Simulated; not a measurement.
# BGeH₆N: one molecule under many settings

Aim: run BGeH₆N under a spread of inputs, and see what each costs and gives.

Program: an electronic-structure code, Gaussian basis. Level of theory: the settings change from run to run. These are calculated values, not measurements.

### 1 The geometry

An earlier PBE0-D4 in a triple-zeta def2 set relaxation fixed the geometry.

SMILES `N[BH][GeH3]`, 9 atoms, charge 0, spin multiplicity 1.

Atoms are counted from 1 here; the program's logs count them from 0.

Bond lengths: N1–B2 1.384 Å, N1–H4 1.007 Å, N1–H5 1.007 Å, B2–Ge3 2.064 Å, B2–H6 1.198 Å, Ge3–H7 1.542 Å, Ge3–H8 1.546 Å, Ge3–H9 1.542 Å. Angles: B2–N1–H4 123.6°, B2–N1–H5 123.0°, H4–N1–H5 113.4°, N1–B2–Ge3 120.3°, N1–B2–H6 118.1°, Ge3–B2–H6 121.6°, B2–Ge3–H7 112.0°, B2–Ge3–H8 112.0°, B2–Ge3–H9 112.0°, H7–Ge3–H8 106.9°, H7–Ge3–H9 106.5°, H8–Ge3–H9 107.0°.

### 2 wB97M-V/pcseg-2

Set apart from the defaults: coordinates scaled by 1.05.

in.yaml

```yaml
crystal:
  periodic: [false, false, false]
  atoms:
    - {symbol: N, position_ang: [-0.832569, 0.798458, -1.288388]}
    - {symbol: B, position_ang: [0.075337, 0.861259, -0.155372]}
    - {symbol: Ge, position_ang: [0.566122, -0.933599, 0.955126]}
    - {symbol: H, position_ang: [-1.289525, -0.093915, -1.623863]}
    - {symbol: H, position_ang: [-1.100583, 1.647424, -1.859664]}
    - {symbol: H, position_ang: [0.559887, 1.980209, 0.153242]}
    - {symbol: H, position_ang: [2.152402, -1.253734, 0.919950]}
    - {symbol: H, position_ang: [-0.193757, -2.241412, 0.364822]}
    - {symbol: H, position_ang: [0.155717, -0.813412, 2.516192]}
basis:
  gaussian: {orbitals: pcseg-2}
hamiltonian: {xc: {name: wB97M-V}}
```

Command:

```bash
dft run in.yaml --threads 2 --pin off --events-out ev --progress --plain --max-ram 4352MiB
```

Standard output, cut to the lines that bear on the results:

```text
Functional definition: wB97M-V
  name "wB97M-V"
  cite "Mardirossian & Head-Gordon, J. Chem. Phys. 144, 214110 (2016) doi:10.1063/1.4952647"
  cite "Becke, J. Chem. Phys. 107, 8554 (1997) doi:10.1063/1.475007"
  cite "Vydrov & Van Voorhis, J. Chem. Phys. 133, 244103 (2010) doi:10.1063/1.3521275"
  # Of w^i u^j: cxij and so on, Table III.
[...]
  gx(w, u) = 1 - cx + cx01*u + cx10*w
  gss(w, u) = css00 + css04*u^4 + css10*w + css20*w^2 + css43*w^4*u^3
  gos(w, u) = cos00 + cos10*w + (cos20 + cos21*u)*w^2 + (cos60 + cos61*u)*w^6
[...]
      + integral(e_c_pw_mod_opposite_spin*gos(b97_w_opposite, b97_u_opposite)) + vv10(b, c)
1014 factors; their error is unknown
272 factors; integrals over basis functions are off by at most 1.0e-5 eV
[...]
mean field -58779.73003118 eV, -2160.1152363137 hartree, gradient 4.1e-5 eV, S^2 0.000000; 0 other end points of the search recorded, 0 dependent functions left out
reference -58779.73009630 eV, -2160.1152387071 hartree; 25, 25 occupied and 162, 162 virtual orbitals, 1014 factors
Total energy: -58779.73009630 eV, -2160.1152387071 hartree
```

Run time: 3 s. Hardware: 2 threads of AMD EPYC 9R45, shared host; peak memory 0.51 GiB.

### 3 RPBE/cc-pVDZ

Options: charge -1, multiplicity 2, coordinates scaled by 1.12, a grid of angular degree 11, D3(BJ) with three-body dispersion, high accuracy.

in.yaml

```yaml
crystal:
  periodic: [false, false, false]
  atoms:
    - {symbol: N, position_ang: [-0.888073, 0.851688, -1.374281]}
    - {symbol: B, position_ang: [0.080359, 0.918677, -0.165731]}
    - {symbol: Ge, position_ang: [0.603864, -0.995839, 1.018801]}
    - {symbol: H, position_ang: [-1.375494, -0.100176, -1.732121]}
    - {symbol: H, position_ang: [-1.173956, 1.757252, -1.983642]}
    - {symbol: H, position_ang: [0.597212, 2.112223, 0.163458]}
    - {symbol: H, position_ang: [2.295896, -1.337316, 0.981280]}
    - {symbol: H, position_ang: [-0.206675, -2.390839, 0.389143]}
    - {symbol: H, position_ang: [0.166098, -0.867639, 2.683938]}
basis:
  gaussian: {orbitals: cc-pVDZ, final_grid: {core_spheres: 5, valence_spheres: 4, degree: 11}}
total_charge: -1
magnetization: {spin_polarized: true, initial_magnetization: 1}
hamiltonian: {xc: {name: RPBE}, dispersion: d3bjatm}
accuracy: high
output: {forces: true}
```

Launched as before.

Standard output, cut to the lines that bear on the results:

```text
Functional definition: RPBE
  name "RPBE"
  cite "Hammer, Hansen & Nørskov, Phys. Rev. B 59, 7413 (1999) doi:10.1103/PhysRevB.59.7413"
  cite "Perdew, Burke & Ernzerhof, Phys. Rev. Lett. 77, 3865 (1996) doi:10.1103/PhysRevLett.77.3865"
[...]
1986 factors; integrals over basis functions are off by at most 4.7e-9 eV
[...]
mean field -58777.07479588 eV, -2160.0176582164 hartree, gradient 4.2e-8 eV, S^2 0.754110; 6 other end points of the search recorded, 0 dependent functions left out
[...]
reference -58777.07480252 eV, -2160.0176584604 hartree; 26, 25 occupied and 59, 60 virtual orbitals, 1986 factors
Total energy: -58777.90237825 eV, -2160.0480713077 hartree
Atom 0 at    -0.888073     0.851688    -1.374281 Å, force    -1.233894    -0.215351    -1.509038 eV/Å
Atom 1 at     0.080359     0.918677    -0.165731 Å, force    -0.166900    -0.341739    -0.115183 eV/Å
Atom 2 at     0.603864    -0.995839     1.018801 Å, force    -0.595050     1.479607    -1.146645 eV/Å
Atom 3 at    -1.375494    -0.100176    -1.732121 Å, force     1.460500     2.967553     1.040185 eV/Å
Atom 4 at    -1.173956     1.757252    -1.983642 Å, force     0.809482    -2.736242     1.774427 eV/Å
Atom 5 at     0.597212     2.112223     0.163458 Å, force    -0.539447    -1.326589    -0.318457 eV/Å
Atom 6 at     2.295896    -1.337316     0.981280 Å, force    -0.951108    -0.175738     0.444207 eV/Å
Atom 7 at    -0.206675    -2.390839     0.389143 Å, force     0.661917     0.848851     0.590471 eV/Å
Atom 8 at     0.166098    -0.867639     2.683938 Å, force     0.554499    -0.500352    -0.759966 eV/Å
Dipole moment:    -0.197892    -0.391365    -0.144287 e Å
```

Wall time 2.2 s (2 threads of AMD EPYC 9R45, shared host).

Largest force 3.467 eV/Å, ⟨S²⟩ 0.754.

### 4 r2SCAN/def2-SVPD

This run has charge -1, multiplicity 2, restricted open-shell orbitals, density fitting with cc-pVTZ-jkfit, a grid of angular degree 11.

in.yaml

```yaml
crystal:
  periodic: [false, false, false]
  atoms:
    - {symbol: N, position_ang: [-0.792922, 0.760436, -1.227037]}
    - {symbol: B, position_ang: [0.071750, 0.820247, -0.147974]}
    - {symbol: Ge, position_ang: [0.539164, -0.889142, 0.909644]}
    - {symbol: H, position_ang: [-1.228119, -0.089443, -1.546536]}
    - {symbol: H, position_ang: [-1.048175, 1.568975, -1.771109]}
    - {symbol: H, position_ang: [0.533225, 1.885914, 0.145945]}
    - {symbol: H, position_ang: [2.049907, -1.194032, 0.876143]}
    - {symbol: H, position_ang: [-0.184531, -2.134678, 0.347449]}
    - {symbol: H, position_ang: [0.148302, -0.774678, 2.396373]}
basis:
  gaussian: {orbitals: def2-SVPD, fitting: {mean_field: cc-pVTZ-jkfit}, final_grid: {core_spheres: 5, valence_spheres: 4, degree: 11}}
total_charge: -1
magnetization: {spin_polarized: false, initial_magnetization: 1}
hamiltonian: {xc: {name: r2SCAN}}
output: {forces: true}
```

Same command.

Standard output, cut to the lines that bear on the results:

```text
Functional definition: r2SCAN
  name "r2SCAN"
  cite "Furness, Kaplan, Ning, Perdew & Sun, J. Phys. Chem. Lett. 11, 8208 (2020) doi:10.1021/acs.jpclett.0c02405"
  cite "Furness, Kaplan, Ning, Perdew & Sun, J. Phys. Chem. Lett. 11, 9248 (2020) doi:10.1021/acs.jpclett.0c03077"
  parent r2scan
[...]
545 factors; integrals over basis functions are off by at most 1.2e-1 eV
[...]
mean field -58771.67349564 eV, -2159.8191640936 hartree, gradient 2.1e-6 eV, S^2 0.750000; 11 other end points of the search recorded, 0 dependent functions left out
[...]
reference -58771.67351784 eV, -2159.8191649095 hartree; 26, 25 occupied and 100, 101 virtual orbitals, 545 factors
Total energy: -58771.67351784 eV, -2159.8191649095 hartree
Atom 0 at    -0.792922     0.760436    -1.227037 Å, force    -0.853811    -0.315625    -1.470765 eV/Å
Atom 1 at     0.071750     0.820247    -0.147974 Å, force     0.415245    -0.385536     2.083988 eV/Å
Atom 2 at     0.539164    -0.889142     0.909644 Å, force    -0.614600     1.200188    -0.439268 eV/Å
Atom 3 at    -1.228119    -0.089443    -1.546536 Å, force    -0.175047    -0.082979    -0.153448 eV/Å
Atom 4 at    -1.048175     1.568975    -1.771109 Å, force    -0.052411     0.264667    -0.283336 eV/Å
Atom 5 at     0.533225     1.885914     0.145945 Å, force     0.405920     0.240203    -0.064722 eV/Å
Atom 6 at     2.049907    -1.194032     0.876143 Å, force     0.699508    -0.411484     0.168924 eV/Å
Atom 7 at    -0.184531    -2.134678     0.347449 Å, force    -0.001986    -0.196142     0.038816 eV/Å
Atom 8 at     0.148302    -0.774678     2.396373 Å, force     0.177182    -0.313292     0.119811 eV/Å
Dipole moment:     0.100196    -0.673069    -0.009833 e Å
```

It took 9 s on 2 threads of AMD EPYC 9R45, shared host.

Largest force 2.160 eV/Å.

### 5 wB97M-V/cc-pVTZ

Changes to in.yaml since step 4:

```diff
@@ -13,6 +13,3 @@
 basis:
-  gaussian: {orbitals: def2-SVPD, fitting: {mean_field: cc-pVTZ-jkfit}, final_grid: {core_spheres: 5, valence_spheres: 4, degree: 11}}
-total_charge: -1
-magnetization: {spin_polarized: false, initial_magnetization: 1}
-hamiltonian: {xc: {name: r2SCAN}}
-output: {forces: true}
+  gaussian: {orbitals: cc-pVTZ}
+hamiltonian: {xc: {name: wB97M-V}}
```

The command is unchanged.

Standard output, cut to the lines that bear on the results:

```text
Functional definition: wB97M-V
  name "wB97M-V"
  cite "Mardirossian & Head-Gordon, J. Chem. Phys. 144, 214110 (2016) doi:10.1063/1.4952647"
  cite "Becke, J. Chem. Phys. 107, 8554 (1997) doi:10.1063/1.475007"
  cite "Vydrov & Van Voorhis, J. Chem. Phys. 133, 244103 (2010) doi:10.1063/1.3521275"
  # Of w^i u^j: cxij and so on, Table III.
[...]
  gx(w, u) = 1 - cx + cx01*u + cx10*w
  gss(w, u) = css00 + css04*u^4 + css10*w + css20*w^2 + css43*w^4*u^3
  gos(w, u) = cos00 + cos10*w + (cos20 + cos21*u)*w^2 + (cos60 + cos61*u)*w^6
[...]
      + integral(e_c_pw_mod_opposite_spin*gos(b97_w_opposite, b97_u_opposite)) + vv10(b, c)
1154 factors; their error is unknown
263 factors; integrals over basis functions are off by at most 1.0e-5 eV
[...]
mean field -58780.39599908 eV, -2160.1397101827 hartree, gradient 2.8e-5 eV, S^2 0.000000; 0 other end points of the search recorded, 0 dependent functions left out
reference -58780.39605103 eV, -2160.1397120918 hartree; 25, 25 occupied and 162, 162 virtual orbitals, 1154 factors
Total energy: -58780.39605103 eV, -2160.1397120918 hartree
```

Run time: 3 s. Hardware: 2 threads of AMD EPYC 9R45, shared host; peak memory 0.42 GiB.

### 6 rPW86-PBE/def2-mTZVP

This run has atoms shaken by 0.08 Å, the search for lower states set to off.

in.yaml

```yaml
crystal:
  periodic: [false, false, false]
  atoms:
    - {symbol: N, position_ang: [-0.766445, 0.841775, -1.359532]}
    - {symbol: B, position_ang: [0.097622, 0.735773, -0.088708]}
    - {symbol: Ge, position_ang: [0.553785, -0.771857, 0.814379]}
    - {symbol: H, position_ang: [-1.332483, -0.065718, -1.521470]}
    - {symbol: H, position_ang: [-1.008832, 1.542157, -1.782595]}
    - {symbol: H, position_ang: [0.328573, 1.752269, 0.039333]}
    - {symbol: H, position_ang: [2.137064, -1.168477, 0.881638]}
    - {symbol: H, position_ang: [-0.148202, -2.269463, 0.228487]}
    - {symbol: H, position_ang: [0.075998, -0.797787, 2.335564]}
basis:
  gaussian: {orbitals: def2-mTZVP}
hamiltonian: {xc: {name: rPW86-PBE}}
scf: {lower_state_search: off}
```

Launched as before.

Standard output, cut to the lines that bear on the results:

```text
Functional definition: rPW86-PBE
  name "rPW86-PBE"
  cite "Murray, Lee & Langreth, J. Chem. Theory Comput. 5, 2754 (2009) doi:10.1021/ct900365q"
  cite "Perdew, Burke & Ernzerhof, Phys. Rev. Lett. 77, 3865 (1996) doi:10.1103/PhysRevLett.77.3865"
  parent pbe
[...]
919 factors; their error is unknown
[...]
mean field -58808.28991573 eV, -2161.1647927124 hartree, gradient 3.5e-6 eV, S^2 0.000000; 0 other end points of the search recorded, 0 dependent functions left out
reference -58808.29002554 eV, -2161.1647967480 hartree; 25, 25 occupied and 67, 67 virtual orbitals, 919 factors
Total energy: -58808.29002554 eV, -2161.1647967480 hartree
Checks for a lower state left out: stability, starts, cluster_reference, orbital_swaps, neighbouring_geometries, increment
```

It took 0.55 s on 2 threads of AMD EPYC 9R45, shared host.

[end of part 1 of 2]
